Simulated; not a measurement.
# P2W: how the settings move a single-point run

How sensitive is a single-point run of P2W to its settings? A reference run comes first, then six runs with altered input.

Computed with an electronic-structure code (reference: DFT, PBEsol, plane waves, PAW, unless a step's input says otherwise).

2 further runs of the same task are left out: 1 for a known fault of the program, 1 that didn't finish.

## 1. The starting structure

It takes space group Cmc2_1 (No. 36, orthorhombic). Conventional cell: a = 3.185 Å, b = 11.168 Å, c = 4.989 Å, α = 90.00°, β = 90.00°, γ = 90.00°. P (site symmetry m) is surrounded by 1 P at 2.16 Å and 4 W at 2.49 to 2.50 Å. Around P (site symmetry m) lie 1 P at 2.16 Å and 3 W at 2.50 to 2.51 Å. W (site symmetry m) has 7 P at 2.49 to 2.51 Å as nearest neighbours.

As a file:

```cif
data_structure
_symmetry_space_group_name_H-M 'P 1'
_symmetry_Int_Tables_number 1
_cell_length_a 5.8066
_cell_length_b 5.8066
_cell_length_c 4.9892
_cell_angle_alpha 90.000
_cell_angle_beta 90.000
_cell_angle_gamma 148.165
_cell_volume 88.73
loop_
_atom_site_label
_atom_site_type_symbol
_atom_site_fract_x
_atom_site_fract_y
_atom_site_fract_z
_atom_site_occupancy
P1 P 0.56915 0.43085 0.11746 1
P2 P 0.43085 0.56915 0.61746 1
P3 P 0.70059 0.29941 0.80043 1
P4 P 0.29941 0.70059 0.30043 1
W1 W 0.90665 0.09335 0.99911 1
W2 W 0.09335 0.90665 0.49911 1
```

## 2. Baseline

Contents of input.yaml:

```yaml
crystal:
  lattice:
    - [1.5924650474, -5.5839576827, 0.0]
    - [1.5924650474, 5.5839576827, 0.0]
    - [0.0, 0.0, 4.989232736]
  atoms:
    - { symbol: P, position: [0.5691513366, 0.4308486634, 0.1174624776] }
    - { symbol: P, position: [0.4308486634, 0.5691513366, 0.6174624776] }
    - { symbol: P, position: [0.7005940906, 0.2994059094, 0.800432318] }
    - { symbol: P, position: [0.2994059094, 0.7005940906, 0.300432318] }
    - { symbol: W, position: [0.9066489055, 0.0933510945, -0.0008947956] }
    - { symbol: W, position: [0.0933510945, 0.9066489055, 0.4991052044] }
kpoints:
  mp_grid: { grid: [6, 6, 4] }
hamiltonian:
  xc: pbesol
scf:
  occupations: { method: fermi_dirac, width: 0.02 }
  n_extra_bands: 5
output:
  forces: true
  stress: true
  eigenvalues: true
```

On the command line:

```
$ dft run input.yaml --threads 4 --pin off --max-ram 4608MiB --backend cpu --events-out ev --progress --plain --runs-dir out
```

The log of the run, shortened:

```text
Warning: RAYON_NUM_THREADS=4 ignored (pool sized by the plan → 4); use --threads N
scf.n_extra_bands = 5 over 24 filled bands (N_el = 48.0): the run solves 29 bands
[...]
Pseudopotentials: kind: paw
Pseudopotential: P, paw, valence charge 5, recommended cutoff 420 eV (normal), P.paw
Pseudopotential: W, paw, valence charge 14, recommended cutoff 420 eV (normal), W.paw
Functional definition: PBEsol
[...]
Crystal: 6 atoms, lattice volume = 88.731 Å³
Basis set: ecut = 420 eV, 1743 PW (Γ), exchange–correlation on 80×80×72 points (8 copies of the dense FFT grid, shifted against one another)
Bands: 29, of which v1, the nominal top of the filled ones, is band 24 counted from 1 (23 counted from 0)
Symmetry: 4 space group operations
Space group: Cmc21 (ITA 36), of the structure as read, at distance tolerance 4.5e-5 Å
k-points: 39 of 144 (time reversal used)
[...]
SCF iter   1: F=—  HF=-23476.186889 eV  |F-HF|=—  |Δ(HF+E_count)|=         —  Δρ=8.65e-3  dr2=8.55e-2  ethr=1.77e-3  ⟨swp⟩=6.8  Hψ=5692  notcnv=0
[...]
SCF iter   6: F=-23476.171411 eV  HF=-23476.171411 eV  |F-HF|=2.26e-10  |Δ(HF+E_count)|=   2.47e-9  Δρ=3.47e-6  dr2=1.05e-8  ethr=2.08e-10  ⟨swp⟩=8.6  Hψ=4963  notcnv=0
[...]
SCF converged after 6 iterations
Free energy (F): -23476.171411 eV
[...]
E sigma→0 (E₀):  -23476.170734 eV
Entropy (-TS):   -0.001355 eV (-0.226 meV/atom)
Fermi energy:    15.229505 eV
[...]
--- Forces (eV/Å), atoms counted from 1 ---
  atom   1  P     -0.00000000     0.04649087     0.08878733
  atom   2  P      0.00000000    -0.04649087     0.08878733
  atom   3  P     -0.00000000    -0.26896571    -0.09951631
  atom   4  P      0.00000000     0.26896571    -0.09951631
  atom   5  W      0.00000000    -0.12278057     0.01072992
  atom   6  W     -0.00000000     0.12278057     0.01072992
[...]
--- Stress (GPa, compression-positive) ---
       -4.258919       0.000000      -0.000000
        0.000000      -3.265659       0.000000
       -0.000000       0.000000      -3.237633
  P = ⅓ Tr σ = -3.5874 GPa (-35.874 kbar)
--- Band table (eV; the first three rows and the last of 39) ---
[...]
```

Wall time 4.3 s (4 threads of Arm Neoverse N1, shared host); peak memory 0.39 GiB.

## 3. Changed: mp_grid.shift [0, 0, 0.5]

input.yaml, as its differences from that of step 2:

```diff
@@ -13,3 +13,3 @@
 kpoints:
-  mp_grid: { grid: [6, 6, 4] }
+  mp_grid: { grid: [6, 6, 4], shift: [0, 0, 0.5] }
 hamiltonian:
```

On the command line:

```
$ dft run input.yaml --threads 4 --pin off --max-ram 4608MiB --backend cpu --events-out ev --progress --plain --runs-dir out
```

The log of the run, shortened:

```text
Warning: RAYON_NUM_THREADS=4 ignored (pool sized by the plan → 4); use --threads N
scf.n_extra_bands = 5 over 24 filled bands (N_el = 48.0): the run solves 29 bands
[...]
[... 4 set-up lines as earlier in the session ...]
[...]
Crystal: 6 atoms, lattice volume = 88.731 Å³
Basis set: ecut = 420 eV, 1743 PW (Γ), exchange–correlation on 80×80×72 points (8 copies of the dense FFT grid, shifted against one another)
Bands: 29, of which v1, the nominal top of the filled ones, is band 24 counted from 1 (23 counted from 0)
[... 2 set-up lines as earlier in the session ...]
k-points: 26 of 144 (time reversal used)
[...]
SCF iter   6: F=-23476.171734 eV  HF=-23476.171734 eV  |F-HF|=4.58e-10  |Δ(HF+E_count)|=   3.00e-8  Δρ=4.00e-6  dr2=1.35e-8  ethr=2.08e-10  ⟨swp⟩=9.0  Hψ=3395  notcnv=0
[...]
SCF converged after 6 iterations
Free energy (F): -23476.171734 eV
[...]
E sigma→0 (E₀):  -23476.170502 eV
Entropy (-TS):   -0.002464 eV (-0.411 meV/atom)
Fermi energy:    15.143850 eV
[...]
--- Forces (eV/Å), atoms counted from 1 ---
  atom   1  P     -0.00000000     0.09030263     0.04334613
  atom   2  P      0.00000000    -0.09030263     0.04334613
  atom   3  P     -0.00000000    -0.26953896    -0.10921172
  atom   4  P      0.00000000     0.26953896    -0.10921172
  atom   5  W      0.00000000    -0.14184837     0.06586648
  atom   6  W      0.00000000     0.14184837     0.06586648
[...]
--- Stress (GPa, compression-positive) ---
       -4.232390       0.000000      -0.000000
        0.000000      -3.373568       0.000000
       -0.000000       0.000000      -2.888810
  P = ⅓ Tr σ = -3.4983 GPa (-34.983 kbar)
--- Band table (eV; the first three rows and the last of 26) ---
[...]
```

It took 3.3 s on 4 threads of Arm Neoverse N1, shared host; peak memory 0.37 GiB.

Changing the k-point mesh hardly moves the energy: -0.1 meV/atom.

## 4. Changing settings: mixing.ndim 30

input.yaml, as its differences from that of step 2:

```diff
@@ -19,2 +19,4 @@
   n_extra_bands: 5
+  mixing: { ndim: 30 }
+  max_iter: 56
 output:
```

On the command line:

```
$ dft run input.yaml --threads 4 --pin off --max-ram 4608MiB --backend cpu --events-out ev --progress --plain --runs-dir out
```

The log of the run, shortened:

```text
Warning: RAYON_NUM_THREADS=4 ignored (pool sized by the plan → 4); use --threads N
scf.n_extra_bands = 5 over 24 filled bands (N_el = 48.0): the run solves 29 bands
[...]
[... 4 set-up lines as earlier in the session ...]
[...]
Crystal: 6 atoms, lattice volume = 88.731 Å³
Basis set: ecut = 420 eV, 1743 PW (Γ), exchange–correlation on 80×80×72 points (8 copies of the dense FFT grid, shifted against one another)
Bands: 29, of which v1, the nominal top of the filled ones, is band 24 counted from 1 (23 counted from 0)
[... 2 set-up lines as earlier in the session ...]
k-points: 39 of 144 (time reversal used)
[...]
SCF iter   7: F=-23476.171411 eV  HF=-23476.171411 eV  |F-HF|=6.37e-10  |Δ(HF+E_count)|=   3.19e-9  Δρ=4.39e-6  dr2=5.74e-9  ethr=2.08e-10  ⟨swp⟩=7.9  Hψ=4580  notcnv=0
[...]
SCF converged after 7 iterations
Free energy (F): -23476.171411 eV
[...]
E sigma→0 (E₀):  -23476.170734 eV
Entropy (-TS):   -0.001355 eV (-0.226 meV/atom)
Fermi energy:    15.229504 eV
[...]
--- Forces (eV/Å), atoms counted from 1 ---
  atom   1  P     -0.00000000     0.04648331     0.08878992
  atom   2  P      0.00000000    -0.04648331     0.08878992
  atom   3  P     -0.00000000    -0.26897368    -0.09951671
  atom   4  P      0.00000000     0.26897368    -0.09951671
  atom   5  W      0.00000000    -0.12276269     0.01072593
  atom   6  W     -0.00000000     0.12276269     0.01072593
[...]
--- Stress (GPa, compression-positive) ---
       -4.258942       0.000000      -0.000000
        0.000000      -3.265696       0.000000
       -0.000000       0.000000      -3.237669
  P = ⅓ Tr σ = -3.5874 GPa (-35.874 kbar)
--- Band table (eV; the first three rows and the last of 39) ---
[...]
```

It took 4.5 s on 4 threads of Arm Neoverse N1, shared host; peak memory 0.39 GiB.

With the changed mixing the energy agrees within 0.5 meV/atom. Cost: 7 SCF cycles against 6.

## 5. Changed: occupations.width 0.001

input.yaml, as its differences from that of step 2:

```diff
@@ -17,3 +17,3 @@
 scf:
-  occupations: { method: fermi_dirac, width: 0.02 }
+  occupations: { method: fermi_dirac, width: 0.001 }
   n_extra_bands: 5
```

On the command line:

```
$ dft run input.yaml --threads 4 --pin off --max-ram 4608MiB --backend cpu --events-out ev --progress --plain --runs-dir out
```

The log of the run, shortened:

```text
Warning: RAYON_NUM_THREADS=4 ignored (pool sized by the plan → 4); use --threads N
scf.n_extra_bands = 5 over 24 filled bands (N_el = 48.0): the run solves 29 bands
[...]
[... 4 set-up lines as earlier in the session ...]
[...]
Crystal: 6 atoms, lattice volume = 88.731 Å³
Basis set: ecut = 420 eV, 1743 PW (Γ), exchange–correlation on 80×80×72 points (8 copies of the dense FFT grid, shifted against one another)
Bands: 29, of which v1, the nominal top of the filled ones, is band 24 counted from 1 (23 counted from 0)
[... 2 set-up lines as earlier in the session ...]
k-points: 39 of 144 (time reversal used)
[...]
SCF iter   6: F=-23476.170627 eV  HF=-23476.170627 eV  |F-HF|=1.82e-10  |Δ(HF+E_count)|=   2.71e-9  Δρ=3.43e-6  dr2=1.02e-8  ethr=2.08e-10  ⟨swp⟩=9.0  Hψ=4668  notcnv=0
[...]
SCF converged after 6 iterations
Free energy (F): -23476.170627 eV
[...]
E sigma→0 (E₀):  -23476.170611 eV
Entropy (-TS):   -0.000031 eV (-0.005 meV/atom)
Fermi energy:    15.248813 eV
[...]
--- Forces (eV/Å), atoms counted from 1 ---
  atom   1  P     -0.00000000     0.04747586     0.08819748
  atom   2  P      0.00000000    -0.04747586     0.08819748
  atom   3  P     -0.00000000    -0.26507096    -0.09833542
  atom   4  P      0.00000000     0.26507096    -0.09833542
  atom   5  W      0.00000000    -0.13090522     0.01013850
  atom   6  W     -0.00000000     0.13090522     0.01013850
[...]
--- Stress (GPa, compression-positive) ---
       -4.243582       0.000000      -0.000000
        0.000000      -3.307573       0.000000
       -0.000000       0.000000      -3.202361
  P = ⅓ Tr σ = -3.5845 GPa (-35.845 kbar)
--- Band table (eV; the first three rows and the last of 39) ---
[...]
```

It took 4.2 s on 4 threads of Arm Neoverse N1, shared host; peak memory 0.39 GiB.

Changing the smearing leaves the energy as it was (0.0 meV/atom).

## 6. A further run, with the input changed

input.yaml, as its differences from that of step 2:

```diff
@@ -17,3 +17,3 @@
 scf:
-  occupations: { method: fermi_dirac, width: 0.02 }
+  occupations: { method: fixed }
   n_extra_bands: 5
```

On the command line:

```
$ dft run input.yaml --threads 4 --pin off --max-ram 4608MiB --backend cpu --events-out ev --progress --plain --runs-dir out
```

The log of the run, shortened:

```text
Warning: RAYON_NUM_THREADS=4 ignored (pool sized by the plan → 4); use --threads N
scf.n_extra_bands = 5 over 24 filled bands (N_el = 48.0): the run solves 29 bands
[...]
[... 4 set-up lines as earlier in the session ...]
[...]
Crystal: 6 atoms, lattice volume = 88.731 Å³
Basis set: ecut = 420 eV, 1743 PW (Γ), exchange–correlation on 80×80×72 points (8 copies of the dense FFT grid, shifted against one another)
Bands: 29, of which v1, the nominal top of the filled ones, is band 24 counted from 1 (23 counted from 0)
[... 2 set-up lines as earlier in the session ...]
k-points: 39 of 144 (time reversal used)
[...]
SCF iter   1: F=—  HF=-23476.161220 eV  |F-HF|=—  |Δ(HF+E_count)|=         —  Δρ=9.80e-3  dr2=1.04e-1  ethr=1.77e-3  ⟨swp⟩=4.8  Hψ=4708  notcnv=0  defer=107
[...]
SCF iter   6: F=-23476.140430 eV  HF=-23476.140430 eV  |F-HF|=1.65e-8  |Δ(HF+E_count)|=   1.03e-7  Δρ=9.43e-6  dr2=9.28e-8  ethr=2.08e-10  ⟨swp⟩=10.0  Hψ=6879  notcnv=0
[...]
SCF converged after 6 iterations
Free energy (F): -23476.140430 eV
[...]
E sigma→0 (E₀):  -23476.140430 eV
Fermi energy:    15.423724 eV
[...]
--- Forces (eV/Å), atoms counted from 1 ---
  atom   1  P     -0.00000000     0.04894959     0.06254914
  atom   2  P      0.00000000    -0.04894959     0.06254914
  atom   3  P     -0.00000000    -0.34117379    -0.13663139
  atom   4  P      0.00000000     0.34117379    -0.13663139
  atom   5  W      0.00000000     0.16307284     0.07408299
  atom   6  W      0.00000000    -0.16307284     0.07408299
[...]
--- Stress (GPa, compression-positive) ---
       -5.658260       0.000000      -0.000000
        0.000000      -1.867168       0.000000
       -0.000000       0.000000      -3.613389
  P = ⅓ Tr σ = -3.7129 GPa (-37.129 kbar)
--- Band table (eV; the first three rows and the last of 39) ---
[...]
```

It took 5.4 s on 4 threads of Arm Neoverse N1, shared host; peak memory 0.4 GiB.

## 7. Can this result be trusted?

The run converged and reported no error, with warnings (band overlap at count, metallic iterate). Convergence says nothing about whether the input makes sense.

Look at the input: scf.occupations.method is fixed; scf.occupations.width is missing. What could go wrong: fixed occupations where they can't hold. It still converged here, which does not make the setting sound.

To undo it: set scf.occupations.method to fermi_dirac and scf.occupations.width to 0.02.

Changing the smearing moves the energy by +5.1 meV/atom (σ→0 values), and the largest force goes from 0.29 to 0.37 eV/Å.

## 8. Changed: occupations.method methfessel_paxton, occupations.width 0.5

input.yaml, as its differences from that of step 2:

```diff
@@ -17,3 +17,3 @@
 scf:
-  occupations: { method: fermi_dirac, width: 0.02 }
+  occupations: { method: methfessel_paxton, width: 0.5 }
   n_extra_bands: 5
```

On the command line:

```
$ dft run input.yaml --threads 4 --pin off --max-ram 4608MiB --backend cpu --events-out ev --progress --plain --runs-dir out
```

The log of the run, shortened:

```text
Warning: RAYON_NUM_THREADS=4 ignored (pool sized by the plan → 4); use --threads N
scf.n_extra_bands = 5 over 24 filled bands (N_el = 48.0): the run solves 29 bands
[...]
[... 4 set-up lines as earlier in the session ...]
[...]
Crystal: 6 atoms, lattice volume = 88.731 Å³
Basis set: ecut = 420 eV, 1743 PW (Γ), exchange–correlation on 80×80×72 points (8 copies of the dense FFT grid, shifted against one another)
Bands: 29, of which v1, the nominal top of the filled ones, is band 24 counted from 1 (23 counted from 0)
[... 2 set-up lines as earlier in the session ...]
k-points: 39 of 144 (time reversal used)
[...]
SCF converged after 6 iterations
Stability not checked: this state was not tested for a lower state beside it, because cold or Methfessel-Paxton smearing, or corrected tetrahedra, fill the levels in a way that the test cannot read (fill_not_monotonic; see scf.lower_state_search)
Free energy (F): -23476.167720 eV
[...]
E sigma→0 (E₀):  -23476.172277 eV
Entropy (-TS):   0.018227 eV (3.038 meV/atom)
Fermi energy:    15.183874 eV
[...]
--- Forces (eV/Å), atoms counted from 1 ---
  atom   1  P     -0.00000000     0.03967728     0.07463069
  atom   2  P      0.00000000    -0.03967728     0.07463069
  atom   3  P     -0.00000000    -0.29523620    -0.10898200
  atom   4  P      0.00000000     0.29523620    -0.10898200
  atom   5  W      0.00000000    -0.05760213     0.03435938
  atom   6  W      0.00000000     0.05760213     0.03435938
[...]
--- Stress (GPa, compression-positive) ---
       -4.414392       0.000000      -0.000000
        0.000000      -3.023402       0.000000
       -0.000000       0.000000      -3.450498
  P = ⅓ Tr σ = -3.6294 GPa (-36.294 kbar)
--- Band table (eV; the first three rows and the last of 39) ---
[...]
```

Run time: 4.3 s. Hardware: 4 threads of Arm Neoverse N1, shared host; peak memory 0.39 GiB.

Changing the smearing moves the energy by -0.3 meV/atom (σ→0 values), and the largest force goes from 0.29 to 0.31 eV/Å.

## 9. Variant: occupations.width 0.05

input.yaml, as its differences from that of step 2:

```diff
@@ -17,3 +17,3 @@
 scf:
-  occupations: { method: fermi_dirac, width: 0.02 }
+  occupations: { method: fermi_dirac, width: 0.05 }
   n_extra_bands: 5
```

On the command line:

```
$ dft run input.yaml --threads 4 --pin off --max-ram 4608MiB --backend cpu --events-out ev --progress --plain --runs-dir out
```

The log of the run, shortened:

```text
Warning: RAYON_NUM_THREADS=4 ignored (pool sized by the plan → 4); use --threads N
scf.n_extra_bands = 5 over 24 filled bands (N_el = 48.0): the run solves 29 bands
[...]
[... 4 set-up lines as earlier in the session ...]
[...]
Crystal: 6 atoms, lattice volume = 88.731 Å³
Basis set: ecut = 420 eV, 1743 PW (Γ), exchange–correlation on 80×80×72 points (8 copies of the dense FFT grid, shifted against one another)
Bands: 29, of which v1, the nominal top of the filled ones, is band 24 counted from 1 (23 counted from 0)
[... 2 set-up lines as earlier in the session ...]
k-points: 39 of 144 (time reversal used)
[...]
SCF iter   6: F=-23476.175481 eV  HF=-23476.175481 eV  |F-HF|=2.28e-8  |Δ(HF+E_count)|=   1.25e-7  Δρ=7.28e-6  dr2=6.53e-8  ethr=2.08e-10  ⟨swp⟩=6.9  Hψ=5646  notcnv=0
[...]
SCF converged after 6 iterations
Free energy (F): -23476.175481 eV
[...]
E sigma→0 (E₀):  -23476.170454 eV
Entropy (-TS):   -0.010054 eV (-1.676 meV/atom)
Fermi energy:    15.214333 eV
[...]
--- Forces (eV/Å), atoms counted from 1 ---
  atom   1  P     -0.00000000     0.04300454     0.09016384
  atom   2  P      0.00000000    -0.04300454     0.09016384
  atom   3  P     -0.00000000    -0.28145765    -0.10690353
  atom   4  P      0.00000000     0.28145765    -0.10690353
  atom   5  W      0.00000000    -0.08739689     0.01674681
  atom   6  W     -0.00000000     0.08739689     0.01674681
[...]
--- Stress (GPa, compression-positive) ---
       -4.329832       0.000000      -0.000000
        0.000000      -3.091964       0.000000
       -0.000000       0.000000      -3.331820
  P = ⅓ Tr σ = -3.5845 GPa (-35.845 kbar)
--- Band table (eV; the first three rows and the last of 39) ---
[...]
```

Run time: 4.3 s. Hardware: 4 threads of Arm Neoverse N1, shared host; peak memory 0.39 GiB.

Changing the smearing hardly moves the energy: 0.0 meV/atom.

## 10. All runs together

| run | ending | energy change | pressure (GPa) | gap (eV) | force (eV/Å) | cycles | time |
| --- | --- | --- | --- | --- | --- | --- | --- |
| reference | converged | 0 | -3.6 | 0.00 | 0.29 | 6 | 4.3 s |
| 1: mp_grid.shift [0, 0, 0.5] | converged | -0.1 meV/atom | -3.5 | 0.00 | 0.29 | 6 | 3.3 s |
| 2: mixing.ndim 30 | converged | 0.0 meV/atom | -3.6 | 0.00 | 0.29 | 7 | 4.5 s |
| 3: occupations.width 0.001 | converged | 0.0 meV/atom (σ→0) | -3.6 | 0.00 | 0.28 | 6 | 4.2 s |
| 4: occupations.method fixed, width left out | converged | +5.1 meV/atom (σ→0) | -3.7 | 0.00 | 0.37 | 6 | 5.4 s |
| 5: occupations.method methfessel_paxton, occupations.width 0.5 | converged | -0.3 meV/atom (σ→0) | -3.6 | 0.00 | 0.31 | 6 | 4.3 s |
| 6: occupations.width 0.05 | converged | 0.0 meV/atom (σ→0) | -3.6 | 0.00 | 0.30 | 6 | 4.3 s |

Residual by cycle in the longest SCF loop of each run; runs are numbered as in the table. The quantity is the density residual dr2, in eV.

| cycle | reference | run 1 | run 2 | run 3 | run 4 | run 5 | run 6 |
| --- | --- | --- | --- | --- | --- | --- | --- |
| 1 | 0.0855 | 0.0787 | 0.0855 | 0.0845 | 0.104 | 0.0837 | 0.0864 |
| 2 | 0.0174 | 0.0087 | 0.00344 | 0.0171 | 0.00929 | 0.00931 | 0.00924 |
| 3 | 2.8e-4 | 0.00107 | 3.8e-4 | 2.8e-4 | 0.00189 | 0.00129 | 0.00129 |
| 4 | 7.3e-6 | 1.6e-5 | 1.7e-4 | 7.2e-6 | 3.6e-5 | 2.8e-5 | 2.8e-5 |
| 5 | 2.6e-7 | 3.6e-7 | 3.5e-6 | 2.6e-7 | 2.3e-6 | 1.5e-6 | 1.5e-6 |
| 6 | 1.0e-8 | 1.4e-8 | 1.4e-7 | 1.0e-8 | 9.3e-8 | 7.1e-8 | 6.5e-8 |
| 7 | - | - | 5.7e-9 | - | - | - | - |

What this shows: Run 4 forced a fixed filling on bands that overlap, as the log warns, so it is not on the ground state. The reference leaves spin out although W can carry a moment, so its state need not be the lowest.
